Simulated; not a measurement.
# MoS2: stress in a strained cell, part 2 of 2

MoS2 is deformed so: equal xx and yy strain of -1 %. What stress and forces result, by LAPW, PAW and all-electron datasets made for the crystal?

DFT LDA; a database cell (COD). «Crystal datasets» are all-electron PAW datasets made for this crystal. Earlier steps stand in the parts before.

## (5) Datasets made for this crystal

The input, input.yaml:

```yaml
crystal:
  lattice:
    - [3.1293915856, 0.0, 0.0]
    - [-1.5646957928, 2.7101326115, 0.0]
    - [0.0, 0.0, 12.295]
  atoms:
    - { symbol: Mo, position: [0.3333333333, 0.6666666667, 0.25] }
    - { symbol: Mo, position: [0.6666666667, 0.3333333333, 0.75] }
    - { symbol: S, position: [0.3333333333, 0.6666666667, 0.6275] }
    - { symbol: S, position: [0.6666666667, 0.3333333333, 0.1275] }
    - { symbol: S, position: [0.3333333333, 0.6666666667, 0.8725] }
    - { symbol: S, position: [0.6666666667, 0.3333333333, 0.3725] }
kpoints:
  mp_grid: { grid: [10, 10, 3] }
scf:
  occupations: { method: fermi_dirac, width: 0.03 }
hamiltonian:
  xc: lda
  pseudopotentials: { kind: all_electron, datasets: crystal }
output:
  forces: true
  stress: true
  eigenvalues: true
  efg: { contact_densities: true }
```

Started as:

```sh
$ dft run input.yaml --threads 2 --pin off --max-ram 8192MiB --backend cpu --events-out ev --progress --plain --runs-dir out
```

Log:

```text
hamiltonian.pseudopotentials.datasets: crystal makes datasets for this crystal and solves the spheres of its atoms anew in each pass: cutoff 300.0 eV, the density's 1200.0 eV; for an error of 0.50 meV an atom under PBE, 3.0 meV for the cell; an energy difference from a run of another recipe may be off by several times the error for the cell, under r2SCAN by more, where some 0.1 meV an atom stays at smaller errors; S in spheres of 1.058 Å, 6 of its electrons in bands; Mo in spheres of 1.286 Å, 14 of its electrons in bands
band count auto-derived: 37 (N_el = 52.0; filled up to band 26; 32 by the electrons, moments and atoms)
Mo: output.efg is read without spin–orbit coupling, which moves field gradients at and beside such atoms by some per cent and up to a factor of two; PAW files take it under magnetization.noncollinear and magnetization.spin_orbit
Engine: dft
Pseudopotentials: kind: all_electron
Pseudopotential: Mo, paw, valence charge 14, recommended cutoff 300 eV (normal), Koelling and Harmon's equation, gaussian nucleus
Pseudopotential: S, paw, valence charge 6, recommended cutoff 300 eV (normal), Koelling and Harmon's equation, gaussian nucleus
Functional definition: SPW92
  exchange = slater_x
  correlation = pw_c
Crystal: 6 atoms, lattice volume = 104.275 Å³
Basis set: ecut = 300 eV, 1241 PW (Γ)
Bands: 37, of which v1, the nominal top of the filled ones, is band 26 counted from 1 (25 counted from 0)
Symmetry: 24 space group operations
Space group: P63/mmc (ITA 194), of the structure as read, at distance tolerance 4.7e-5 Å
k-points: 28 of 300
Non-local potential: Mo, projectors of the file, l = 0: 2, l = 1: 2, l = 2: 2
Non-local potential: S, projectors of the file, l = 0: 1, l = 1: 1, l = 2: 2
PAW form: soft (Blöchl's): semilocal exchange-correlation on the pseudo side does not see the compensation charge
PAW one-centre angular grid: Mo, 590 points (default); XC on its mesh's 1861 points in the sphere
PAW one-centre angular grid: S, 110 points (default); XC on its mesh's 1901 points in the sphere
Initial density: superposition of atomic densities (neutral atoms: chi_scale 0, normalization atom)
Initial wavefunctions: pseudopotential atomic-orbital guess
Functional: x = slater, c = lda
iter 1 solved again at ethr=2.44e-2 eV; its pass at ethr=1.00e-1 eV (dr2=1.27e1 eV) is discarded
SCF iter   1: F=—  HF=-263459.356096 eV  |F-HF|=—  |Δ(HF+E_count)|=         —  Δρ=9.32e-2  dr2=1.28e1  ethr=2.44e-2  ⟨swp⟩=2.0  Hψ=5426  notcnv=0
preconditioner: auto → Resta (q_TF=auto, 2.430 Å⁻¹)  ε∞=5.4  [insulator: Δε(μ)=0.877 eV  Ē_g=10.357 eV  σ=0.030 eV  W_gap=1.00  n_scr=26 (ndim 8)  ℏωp=21.8 eV  f_vac=0.005  D(μ)=0.00/eV (n_scr^D=0)  ε∞_Penn≈5.4]
iter 2 solved again at ethr=2.35e-3 eV; its pass at ethr=2.44e-2 eV (dr2=1.22e0 eV) is discarded
SCF iter   2: F=—  HF=-263456.701201 eV  |F-HF|=—  |Δ(HF+E_count)|=    2.65e0  Δρ=2.63e-2  dr2=1.24e0  ethr=2.35e-3  ⟨swp⟩=2.9  Hψ=4454  notcnv=0  defer=1
SCF iter   3: F=—  HF=-263456.429773 eV  |F-HF|=—  |Δ(HF+E_count)|=   2.71e-1  Δρ=1.38e-2  dr2=2.27e-1  ethr=2.35e-3  ⟨swp⟩=3.2  Hψ=2166  notcnv=0  defer=5
SCF iter   4: F=—  HF=-263456.382661 eV  |F-HF|=—  |Δ(HF+E_count)|=   4.71e-2  Δρ=4.57e-3  dr2=3.39e-2  ethr=4.37e-4  ⟨swp⟩=3.9  Hψ=3150  notcnv=0  defer=8
SCF iter   5: F=—  HF=-263456.381816 eV  |F-HF|=—  |Δ(HF+E_count)|=   8.45e-4  Δρ=1.42e-3  dr2=2.84e-3  ethr=6.52e-5  ⟨swp⟩=3.6  Hψ=2222  notcnv=0  defer=13
SCF iter   6: F=—  HF=-263456.381462 eV  |F-HF|=—  |Δ(HF+E_count)|=   3.54e-4  Δρ=2.94e-4  dr2=1.31e-4  ethr=5.46e-6  ⟨swp⟩=3.5  Hψ=2495  notcnv=0  defer=8
SCF iter   7: F=—  HF=-263456.381482 eV  |F-HF|=—  |Δ(HF+E_count)|=   1.96e-5  Δρ=8.33e-5  dr2=1.06e-5  ethr=2.52e-7  ⟨swp⟩=3.2  Hψ=1953  notcnv=0  defer=6
SCF iter   8: F=—  HF=-263456.381485 eV  |F-HF|=—  |Δ(HF+E_count)|=   3.22e-6  Δρ=2.59e-5  dr2=1.35e-6  ethr=2.04e-8  ⟨swp⟩=3.2  Hψ=1936  notcnv=0  defer=5
SCF iter   9: F=—  HF=-263456.381486 eV  |F-HF|=—  |Δ(HF+E_count)|=   5.69e-7  Δρ=9.25e-6  dr2=1.82e-7  ethr=2.59e-9  ⟨swp⟩=3.1  Hψ=2002  notcnv=0  defer=3
SCF iter  10: F=-263456.381486 eV  HF=-263456.381486 eV  |F-HF|=2.33e-10  |Δ(HF+E_count)|=   1.05e-8  Δρ=9.99e-7  dr2=1.31e-9  ethr=3.51e-10  ⟨swp⟩=2.5  Hψ=1798  notcnv=0  defer=3
SCF 1 converged in 10 iterations: F = -263456.381475 eV  dr2 = 1.31e-9
  Residual-converged pass: ⟨swp⟩=3.6  Hψ=2250  notcnv=0  max |occ|·‖R‖ = 6.5e-6 eV (tolerance 6.7e-6 eV)  dr2=9.53e-10  dr2_onsite=6.14e-10  max |Δocc| = 6.7e-12
SCF converged after 10 iterations
Free energy (F): -263456.381475 eV
Harris-Foulkes:  -263456.381475 eV  (|F-HF|=2.33e-10)
Internal energy: -263456.381475 eV  (E = F + TS)
E sigma→0 (E₀):  -263456.381475 eV
Past the cutoff: the bands carry plane waves up to 1.75 times it, of which those up to 1.5 times it add -0.000231 eV an atom, each by itself; the spheres take 0.000146 eV an atom off the energy for waves past 1.75 times it
By the cutoff:   a pressure is off by up to 0.006 GPa (1.2 times the spheres' own share and the shells' term, over an atom's volume, and 0.004 GPa: a bound that held against runs at twice the plane waves)
Past the cutoffs: a stress includes 0.0006 GPa for waves and charges beyond them, in addition to the slope of what the spheres take
In the spheres:  the bands' charges fall short by 1.0e-7 e at most (sound up to 1e-3)
Fermi energy:    12.999195 eV
--- Per-component energies (eV) ---
  The terms above E_closure are by the made datasets' own strengths, without shells solved beside the bands.
--- Forces (eV/Å), atoms counted from 1 ---
  atom   1  Mo     0.00000000     0.00000000     0.00000000
  atom   2  Mo    -0.00000000    -0.00000000     0.00000000
  atom   3  S      0.00000000     0.00000000    -0.99625314
  atom   4  S      0.00000000    -0.00000000    -0.99625314
  atom   5  S      0.00000000     0.00000000     0.99625314
  atom   6  S      0.00000000    -0.00000000     0.99625314
  max |Σ_I F_I| component: 2.31e-17 eV/Å
--- Stress (GPa, compression-positive) ---
        2.555972      -0.000000       0.000000
        0.000000       2.555972       0.000000
        0.000000       0.000000       8.152278
  P = ⅓ Tr σ = 4.4214 GPa (44.214 kbar)
--- PAW observables at the nuclei: V_zz in 10²¹ V/m², potentials from the cell's mean, atoms counted from 1 ---
  atom   1  Mo V_zz =    -9.230224   η = -0.0000   by run symmetry: allowed
            electrostatic potential = -6348.016535 V   contact ρ = 592756.168793 e/Å³
  atom   2  Mo V_zz =    -9.230224   η = 0.0000   by run symmetry: allowed
            electrostatic potential = -6348.016535 V   contact ρ = 592756.168793 e/Å³
  atom   3  S  V_zz =    -6.300935   η = 0.0000   by run symmetry: allowed
            electrostatic potential = -1634.090631 V   contact ρ = 19625.041831 e/Å³
  atom   4  S  V_zz =    -6.300935   η = 0.0000   by run symmetry: allowed
            electrostatic potential = -1634.090631 V   contact ρ = 19625.041831 e/Å³
  atom   5  S  V_zz =    -6.300935   η = 0.0000   by run symmetry: allowed
            electrostatic potential = -1634.090631 V   contact ρ = 19625.041831 e/Å³
  atom   6  S  V_zz =    -6.300935   η = 0.0000   by run symmetry: allowed
            electrostatic potential = -1634.090631 V   contact ρ = 19625.041831 e/Å³
--- Band table (eV; the first three rows and the last of 28) ---
  k-point 0: bands = ["-48.8719", "-48.8719", "-23.1370", "-23.1369", "-22.8660", "-22.8660", "-22.8660", "-22.8660", "-2.7844", "-2.5704", "-1.3050", "-0.9168", "5.2851", "6.2145", "8.7921", "8.7921", "8.8007", "8.8007", "9.0000", "10.0280", "10.0280", "10.0621", "10.0621", "11.2373", "11.3241", "12.5818", "14.6594", "14.6594", "14.6739", "14.6739", "15.0110", "15.0110", "15.1594"]
  k-point 1: bands = ["-48.8719", "-48.8719", "-23.1369", "-23.1369", "-22.8660", "-22.8660", "-22.8660", "-22.8660", "-2.7387", "-2.6332", "-1.2007", "-1.0083", "5.4788", "5.9304", "8.7942", "8.7942", "8.7985", "8.7985", "9.4354", "10.0365", "10.0365", "10.0536", "10.0536", "10.3428", "12.0151", "12.4455", "14.6609", "14.6609", "14.6677", "14.6677", "15.0504", "15.0504", "15.1241"]
  k-point 2: bands = ["-48.8673", "-48.8673", "-23.1277", "-23.1276", "-22.9121", "-22.9121", "-22.8763", "-22.8763", "-2.6212", "-2.4086", "-1.2394", "-0.8694", "5.4593", "6.3800", "8.4709", "8.4884", "8.6016", "8.9615", "8.9758", "9.4958", "9.7812", "9.8205", "10.2867", "11.3293", "11.4473", "12.2751", "14.4792", "14.5486", "14.6402", "14.8061", "14.8527", "14.9255", "14.9814"]
  k-point 27: bands = ["-48.8174", "-48.8174", "-23.2398", "-23.2398", "-23.1326", "-23.1326", "-23.0285", "-23.0285", "-0.3732", "-0.3539", "-0.2722", "-0.2531", "5.9459", "6.0086", "6.5583", "6.6355", "7.6525", "7.6878", "7.9927", "8.0661", "8.6888", "8.8562", "9.6989", "9.8645", "11.4799", "11.5516", "13.5615", "13.5875", "14.6993", "15.1319", "15.4331", "15.4986", "16.8328"]
```

It took 9.4 s on 2 threads of Intel Xeon Platinum 8488C (Sapphire Rapids), shared host; peak memory 0.77 GiB.

In short: pressure 4.42 GPa; gap on the k mesh 0.90 eV; largest force 0.996 eV/Å; Vzz Mo1 -9.23 (η = 0.00), S3 -6.30 (η = 0.00) (10²¹ V/m²).

## (6) Stress and forces compared

Stress (GPa, compression positive):

| method | xx | yy | zz | yz | xz | xy |
| --- | --- | --- | --- | --- | --- | --- |
| LAPW | 2.56 | 2.56 | 8.15 | 0.00 | 0.00 | 0.00 |
| PAW | 2.50 | 2.50 | 8.09 | 0.00 | 0.00 | 0.00 |
| crystal datasets | 2.56 | 2.56 | 8.15 | 0.00 | 0.00 | 0.00 |

Forces (eV/Å):

```
atom  LAPW x  LAPW y  LAPW z  PAW x  PAW y   PAW z  crystal datasets x  crystal datasets y  crystal datasets z
 Mo1   0.000   0.000   0.000  0.000  0.000   0.000               0.000               0.000               0.000
 Mo2   0.000   0.000   0.000  0.000  0.000   0.000               0.000               0.000               0.000
  S3   0.000   0.000  -0.996  0.000  0.000  -0.990               0.000               0.000              -0.996
  S4   0.000   0.000  -0.996  0.000  0.000  -0.990               0.000               0.000              -0.996
  S5   0.000   0.000   0.996  0.000  0.000   0.990               0.000               0.000               0.996
  S6   0.000   0.000   0.996  0.000  0.000   0.990               0.000               0.000               0.996
```

| method | pressure (GPa) | gap on the k mesh (eV) | largest force (eV/Å) | Vzz Mo1 (10²¹ V/m²) | Vzz S3 (10²¹ V/m²) | SCF cycles, all passes |
| --- | --- | --- | --- | --- | --- | --- |
| LAPW | 4.42 | 0.90 | 0.996 | – | – | 10 |
| PAW | 4.36 | 0.89 | 0.990 | -9.13 | -6.30 | 7 |
| crystal datasets | 4.42 | 0.90 | 0.996 | -9.23 | -6.30 | 10 |

## (7) Outcome

What follows sums up all 2 parts.

| quantity | value |
| --- | --- |
| pressure | LAPW 4.42, PAW 4.36, crystal datasets 4.42 GPa |
| largest shear or deviatoric stress (LAPW) | 3.73 GPa |

In words: The largest part of the stress beyond the pressure is 3.73 GPa in size, in the zz component; the atoms are carried along and not relaxed. No run of the undeformed cell stands beside it, so the pressure holds what the given cell had before the change. PAW: stress within 0.06 GPa of LAPW, forces within 6 meV/Å. Crystal datasets: stress within 0.01 GPa of LAPW, forces within 1 meV/Å.
